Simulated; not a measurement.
# AgPdO2 (Pmmm): equation of state with a fit from a Python script

Where is the equilibrium volume of AgPdO2 (Pmmm), and how stiff is it? A script is to give an equation of state with a fit; the system is AgPdO2 (Pmmm).

Computed with an electronic-structure code through its Python package. Level of theory: DFT PBEsol, plane waves, PAW.

## Step 1: Starting point

It takes space group Pmmm (No. 47, orthorhombic). The conventional cell has a = 3.005 Å, b = 3.347 Å, c = 5.423 Å, α = 90.00°, β = 90.00°, γ = 90.00°. Around Ag (site symmetry mmm) lie 4 O at 2.17 Å. Pd (site symmetry mmm) is surrounded by 4 O at 2.01 Å. O (site symmetry mm2) has 2 Pd at 2.01 Å and 2 Ag at 2.17 Å as nearest neighbours.

No structure file is read: the coordinates are typed or built in the script.

## Step 2: The code

eos_agpdo2.py reads:

```python
"""Energy against volume for AgPdO2, with a fit."""

import warnings

import dft as az
import numpy as np

VECTORS = np.array([
    [3.00451, 0.0, 0.0],
    [0.0, 3.347171, 0.0],
    [0.0, 0.0, 5.42314],
])
SITES = [
    ("Ag", (0.5, 0.5, 0.5)),
    ("Pd", (0.0, 0.0, 0.0)),
    ("O", (0.5, 0.0, 0.246043)),
    ("O", (0.5, 0.0, 0.753957)),
]


def crystal_on(cell):
    crystal = az.Crystal(lattice=az.Lattice.of(cell))
    for symbol, position in SITES:
        crystal = crystal.atom(symbol, position)
    return crystal

warnings.simplefilter("ignore", az.DeckWarning)

# uniform scaling of the cell
volumes, energies = [], []
for scale in np.linspace(0.88, 1.12, 7):
    cell = VECTORS * scale ** (1 / 3)
    model = crystal_on(cell).calculation()
    model = model.functional("pbesol").basis(470)
    model = model.occupations("fermi_dirac", width=0.1)
    model = model.kpoints(8, 7, 4)
    rep = model.run(threads=1, backend="cpu").report
    volumes.append(abs(np.linalg.det(cell)) / len(SITES))
    energies.append(rep["free_energy_ev"] / len(SITES))
    print(f"V = {volumes[-1]:8.4f} A^3/atom  F = {energies[-1]:.5f} eV/atom")

# third-order Birch-Murnaghan: a cubic in V^(-2/3)
x = np.array(volumes) ** (-2 / 3)
poly = np.polynomial.Polynomial.fit(x, energies, 3).convert()
roots = poly.deriv().roots()
x0 = min((r.real for r in roots if abs(r.imag) < 1e-9 and poly.deriv(2)(r.real) > 0), key=lambda r: abs(r - x.mean()))
v0 = x0 ** -1.5
b0 = 4 / 9 * poly.deriv(2)(x0) * v0 ** (-7 / 3) * 160.21766
b1 = 4 + 2 / 3 * x0 * poly.deriv(3)(x0) / poly.deriv(2)(x0)
print(f"V0 = {v0:.4f} A^3/atom, B0 = {b0:.1f} GPa, dB/dP = {b1:.2f}")
```

## Step 3: The input behind the calls

The package turns the script's settings into the engine's input (first run):

```yaml
crystal:
  lattice:
    - [2.879173774948741, 0.0, 0.0]
    - [0.0, 3.2075403188769394, 0.0]
    - [0.0, 0.0, 5.196908136726294]
  atoms:
    - { symbol: Ag, position: [0.5, 0.5, 0.5] }
    - { symbol: Pd, position: [0.0, 0.0, 0.0] }
    - { symbol: O, position: [0.5, 0.0, 0.246043] }
    - { symbol: O, position: [0.5, 0.0, 0.753957] }
basis:
  ecutwfc: 470.0
kpoints:
  mp_grid:
    grid: [8, 7, 4]
hamiltonian:
  xc: pbesol
scf:
  occupations:
    method: fermi_dirac
    width: 0.1
```

## Step 4: Launch

The run is started by

```sh
$ python eos_agpdo2.py
```

What it wrote:

```text
V =  11.9984 A^3/atom  F = -3886.62090 eV/atom
V =  12.5438 A^3/atom  F = -3886.67865 eV/atom
V =  13.0892 A^3/atom  F = -3886.70467 eV/atom
V =  13.6346 A^3/atom  F = -3886.70585 eV/atom
V =  14.1800 A^3/atom  F = -3886.68759 eV/atom
V =  14.7254 A^3/atom  F = -3886.65418 eV/atom
V =  15.2708 A^3/atom  F = -3886.60899 eV/atom
V0 = 13.3857 A^3/atom, B0 = 155.8 GPa, dB/dP = 5.04
```

It took 34 s on 1 thread of Arm Neoverse V1, shared host; peak memory 0.45 GiB.

## Step 5: What changed from run to run

The engine's inputs for some of the other runs:

Run 3, against run 1:

```diff
@@ -3,3 +3,3 @@
-    - [2.879173774948741, 0.0, 0.0]
-    - [0.0, 3.2075403188769394, 0.0]
-    - [0.0, 0.0, 5.196908136726294]
+    - [2.9639035357786563, 0.0, 0.0]
+    - [0.0, 3.301933414019518, 0.0]
+    - [0.0, 0.0, 5.349845339513819]
```

Run 5, against run 1:

```diff
@@ -3,3 +3,3 @@
-    - [2.879173774948741, 0.0, 0.0]
-    - [0.0, 3.2075403188769394, 0.0]
-    - [0.0, 0.0, 5.196908136726294]
+    - [3.0440475603717605, 0.0, 0.0]
+    - [0.0, 3.3912177748441863, 0.0]
+    - [0.0, 0.0, 5.494505289233356]
```

Run 7, against run 1:

```diff
@@ -3,3 +3,3 @@
-    - [2.879173774948741, 0.0, 0.0]
-    - [0.0, 3.2075403188769394, 0.0]
-    - [0.0, 0.0, 5.196908136726294]
+    - [3.120180090790532, 0.0, 0.0]
+    - [0.0, 3.476033135077412, 0.0]
+    - [0.0, 0.0, 5.631924492702559]
```

## Step 6: Run by run

One row for each of the 7 runs:

```csv
run,volume (Å³/atom),energy from run 4 (meV/atom),SCF cycles,CPU time (s)
1,11.998,84.95,7,4.4
2,12.544,27.20,7,4.3
3,13.089,1.18,7,4.5
4,13.635,0.00,7,4.7
5,14.180,18.26,7,4.7
6,14.725,51.67,7,4.9
7,15.271,96.86,7,5
```

Energies are free energies F = E - TS of the smeared occupations. 

## Step 7: Results

| quantity | value |
| --- | --- |
| runs compared | 7 |
| range of energy | 96.86 meV/atom |
| lowest point, volume (Å³/atom) | 13.635 |
| equilibrium volume (fit) | 13.39 Å³/atom |
| bulk modulus (fit) | 156 GPa |

A third-order Birch-Murnaghan fit through the 7 points has its minimum at 13.39 Å³ an atom, 1.8 % below the typed cell, with a bulk modulus of 156 GPa and dB/dP = 5.0. From that minimum the energy rises by 87.1 meV an atom on the compressed side and 99.0 meV on the expanded side. Caveats:
- The cell holds an odd number of electrons and is run without spin, so a magnetic state may lie lower.
- Shape and fractional positions are held along the curve, so the bulk modulus is an upper value where they are free to relax.
- The mesh is modest for a metal, so energies can be off by several to tens of meV an atom and pressures by half a GPa or more; differences at equal mesh fare better.
- The structure comes from a database of computed cells and needn't be a stable or known phase.
